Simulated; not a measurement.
**ZrPbO3 and its elements: formation energy from the elements in Python**

Is ZrPbO3 stable against its elements? Aim: a formation energy from the elements, for ZrPbO3 and its elements, run from a script.

Program: an electronic-structure code through its Python package. Level of theory: DFT PBEsol, plane waves, PAW. These are calculated values, not measurements.

**1. Starting point**

ZrPbO3 Pm-3m: Symmetry: Pm-3m, No. 221, cubic system. Conventional cell: a = 4.209 Å, b = 4.209 Å, c = 4.209 Å, α = 90.00°, β = 90.00°, γ = 90.00°. Around Zr (site symmetry m-3m) lie 6 O at 2.10 Å. Pb (site symmetry m-3m) has 12 O at 2.98 Å as nearest neighbours. O (site symmetry 4/mmm) is surrounded by 2 Zr at 2.10 Å and 4 Pb at 2.98 Å.

Zr P6_3/mmc: Symmetry: P6_3/mmc, No. 194, hexagonal system. The conventional cell has a = 3.232 Å, b = 3.232 Å, c = 5.147 Å, α = 90.00°, β = 90.00°, γ = 120.00°. Around Zr (site symmetry -6m2) lie 12 Zr at 3.18 to 3.23 Å.

Pb Fm-3m: Symmetry: Fm-3m, No. 225, cubic system. The conventional cell has a = 4.950 Å, b = 4.950 Å, c = 4.950 Å, α = 90.00°, β = 90.00°, γ = 90.00°. Pb (site symmetry m-3m) has 12 Pb at 3.50 Å as nearest neighbours.

O in a box: The structure is orthorhombic, space group Pmmm (No. 47). Conventional cell: a = 9.000 Å, b = 9.500 Å, c = 10.000 Å, α = 90.00°, β = 90.00°, γ = 90.00°. Around O (site symmetry mm2) lie 1 O at 1.23 Å.

The script holds or builds the structure itself.

**2. The script**

formation_zrpbo3.py reads:

```python
"""Heat of formation of ZrPbO3 at zero temperature, after relaxing atoms and volume at fixed cell shape."""

from collections import Counter
import warnings

import dft as az
import numpy as np

PHASES = {
    "ZrPbO3": (
        [[4.208933, 0.0, 0.0], [0.0, 4.208933, 0.0], [0.0, 0.0, 4.208933]],
        [
            ("Zr", [0.0, 0.0, 0.0]),
            ("Pb", [0.5, 0.5, 0.5]),
            ("O", [0.5, 0.0, 0.0]),
            ("O", [0.0, 0.0, 0.5]),
            ("O", [0.0, 0.5, 0.0]),
        ],
    ),
    "Zr": (
        [[3.232, 0.0, 0.0], [-1.616, 2.7989941, 0.0], [0.0, 0.0, 5.147]],
        [
            ("Zr", [1 / 3, 2 / 3, 0.25]),
            ("Zr", [2 / 3, 1 / 3, 0.75]),
        ],
    ),
    "Pb": (
        [[0.0, 2.47502, 2.47502], [2.47502, 0.0, 2.47502], [2.47502, 2.47502, 0.0]],
        [
            ("Pb", [0.0, 0.0, 0.0]),
        ],
    ),
    "O2": (
        [[9.0, 0.0, 0.0], [0.0, 9.5, 0.0], [0.0, 0.0, 10.0]],
        [
            ("O", [0.5, 0.5, 0.4385]),
            ("O", [0.5, 0.5, 0.5615]),
        ],
    ),
}


def build(vectors, sites):
    crystal = az.Crystal(lattice=az.Lattice.of(vectors))
    for symbol, position in sites:
        crystal = crystal.atom(symbol, position)
    return crystal

POLARISED = {"O2"}

GASES = {"O2"}


def solve(name, crystal):
    calc = (
        crystal.calculation()
        .functional("pbesol")
        .basis(470)
        .kpoints(spacing=0.14)
        .occupations("fermi_dirac", width=0.02)
        .stress()
    )
    if name in POLARISED:
        calc = calc.spin("collinear")
    if name in GASES:
        return calc.kpoints(1, 1, 1).relax(force_tolerance=0.02).run(threads=1)
    calc = calc.relax(force_tolerance=0.02, fix_cell=["shape"])
    return calc.run(threads=1)


def counts(outcome):
    return Counter(site.symbol for site in outcome.lattice.sites)

def formation_energy(outcome, mu):
    n = counts(outcome)
    return (outcome.report["energy_sigma0_ev"] - sum(k * mu[element] for element, k in n.items())) / sum(n.values())


def volume_per_atom(outcome):
    return abs(np.linalg.det(outcome.lattice.cell_ang)) / len(outcome.lattice.sites)

warnings.simplefilter("ignore", az.DeckWarning)

phases = {name: build(*cell) for name, cell in PHASES.items()}
phases["O2"] = phases["O2"].moments(O=1.0)

done = {name: solve(name, crystal) for name, crystal in phases.items()}

# chemical potentials of the elements at zero temperature
references = {"Zr": "Zr", "Pb": "Pb", "O": "O2"}
mu = {element: done[name].report["energy_sigma0_ev"] / len(done[name].lattice.sites) for element, name in references.items()}

target = done["ZrPbO3"]
heat = formation_energy(target, mu)
n = counts(target)
print("cell content:", dict(n), " volume", round(volume_per_atom(target), 3), "A^3/atom")
print("formation energy", round(heat, 4), "eV/atom,", round(heat * sum(n.values()), 4), "eV per cell")
print("bound against the elements" if heat < 0 else "unbound against the elements")
# gas references are bare DFT energies, without zero-point or fitted corrections
```

**3. What the engine is handed**

The package turns the script's settings into the engine's input (first run):

```yaml
crystal:
  lattice:
    - [4.208933, 0.0, 0.0]
    - [0.0, 4.208933, 0.0]
    - [0.0, 0.0, 4.208933]
  atoms:
    - { symbol: Zr, position: [0.0, 0.0, 0.0] }
    - { symbol: Pb, position: [0.5, 0.5, 0.5] }
    - { symbol: O, position: [0.5, 0.0, 0.0] }
    - { symbol: O, position: [0.0, 0.0, 0.5] }
    - { symbol: O, position: [0.0, 0.5, 0.0] }
basis:
  ecutwfc: 470.0
kpoints:
  mp_grid:
    kspacing: 0.14
hamiltonian:
  xc: pbesol
scf:
  occupations:
    method: fermi_dirac
    width: 0.02
relax:
  f_tol: 0.02
  cell:
    fix: [shape]
output:
  stress: true
```

**4. The run**

Run with:

```
$ python formation_zrpbo3.py
```

What it wrote:

```text
cell content: {<Element.ZR: 'Zr'>: 1, <Element.PB: 'Pb'>: 1, <Element.O: 'O'>: 3}  volume 14.207 A^3/atom
formation energy -2.4756 eV/atom, -12.3781 eV per cell
bound against the elements
```

Run time: 2.3 min. Hardware: 1 thread of Arm Neoverse V1, shared host; peak memory 0.86 GiB.

**5. What each run gave**

The 4 runs, in the order started:

| run | system | space group at the end | k spacing | k mesh | spin polarised | energy (eV/atom) | from the elements (meV/atom) | pressure (GPa) | moment (μB/cell) | SCF cycles in all | CPU time (s) |
| --- | --- | --- | --- | --- | --- | --- | --- | --- | --- | --- | --- |
| 1 | ZrPbO3 (5 atoms) | Pm-3m | 0.14 | not set | not set | -3514.1662 | -2475.6 | -0.04 | 0.00 | 33 | 35 |
| 2 | Zr (2 atoms) | P6_3/mmc | 0.14 | not set | not set | -4128.6357 | 0.0 | 0.01 | 0.00 | 31 | 33 |
| 3 | Pb (1 atom) | Fm-3m | 0.14 | not set | not set | -11754.9472 | 0.0 | 0.00 | 0.00 | 16 | 11 |
| 4 | O (2 atoms) | Pmmm | not set | [1, 1, 1] | yes | -558.2899 | 0.0 | 0.00 | 2.00 | 30 | 60 |

Energies are extrapolated to zero smearing width, as in the script. Totals carry meaning only in balanced differences at one level of theory.

**6. The relaxation of run 2, step by step**

The steps of the relaxation:

```csv
step,energy from step 1 (eV/cell),largest force component (eV/Å),pressure (GPa),volume (Å³)
1,0.0000,0.0000,-3.31,46.56
2,0.0066,0.0000,4.36,43.15
3,-0.0171,0.0000,-0.17,45.03
4,-0.0171,0.0000,0.01,44.95
5,-0.0171,0.0000,0.01,44.95
```

Step 1 is the start. Step 5 repeats the geometry before it on a plane-wave basis chosen anew for that cell, so its energy need not be comparable with the rows above. Step 2 was tried and not accepted.

|  | before | after | change |
| --- | --- | --- | --- |
| a (Å) | 3.232 | 3.194 | -1.2 % |
| b (Å) | 3.232 | 3.194 | -1.2 % |
| c (Å) | 5.147 | 5.087 | -1.2 % |
| volume (Å³/atom) | 23.28 | 22.47 | -3.5 % |
| shortest distance (Å) | 3.179 | 3.142 | -1.2 % |
| space group (0.01 Å) | P6_3/mmc | P6_3/mmc | same |

The run keeps the 24 symmetry operations of the start, so it could not have lowered the symmetry.

**7. The relaxation of run 4, step by step**

The steps of the relaxation:

| step | energy from step 1 (eV/cell) | largest force component (eV/Å) |
| --- | --- | --- |
| 1 | 0.0000 | 1.3548 |
| 2 | -0.0126 | 0.4239 |
| 3 | -0.0138 | 0.0231 |
| 4 | -0.0138 | 0.0009 |
| 4 | -0.0138 | 0.0009 |

Step 1 is the start.

**8. Summary of results**

| quantity | value |
| --- | --- |
| runs compared | 4 |
| energy of ZrPbO3 (run 1) from the elements | -2476 meV/atom |

In words: ZrPbO3 lies 2476 meV/atom below its elements, which says nothing yet of competing compounds. The dearest, run 4 (O (2 atoms)), took some 5.2 times as long as run 3 (Pb (1 atom)). In run 2, the volume shrank by 3.5 % over 2 moves, and the space group stayed P6_3/mmc. Run 4: The relaxation took 3 moves; the largest shift is 0.010 Å. The start was already close to the minimum. What to keep in mind:
- The program warned that this SCF threshold is loose for forces or stresses.
- Atoms and volume are relaxed with the cell's shape held, which in cells of lower than cubic symmetry can hide stresses and shift volumes.
- Spin-orbit coupling, which matters for elements this heavy, is left out.
- The compound is the structure given, not necessarily its lowest; energies are at zero temperature, with no correction for gases. Magnetic phases start from parallel moments and may not end in their lowest magnetic state. A semilocal functional's error on such energies is often 0.05 to 0.1 eV an atom, and 0.1 to 0.3 eV against gases such as O2 or F2. Whether this is the phase that is stable at ambient conditions was not tested.
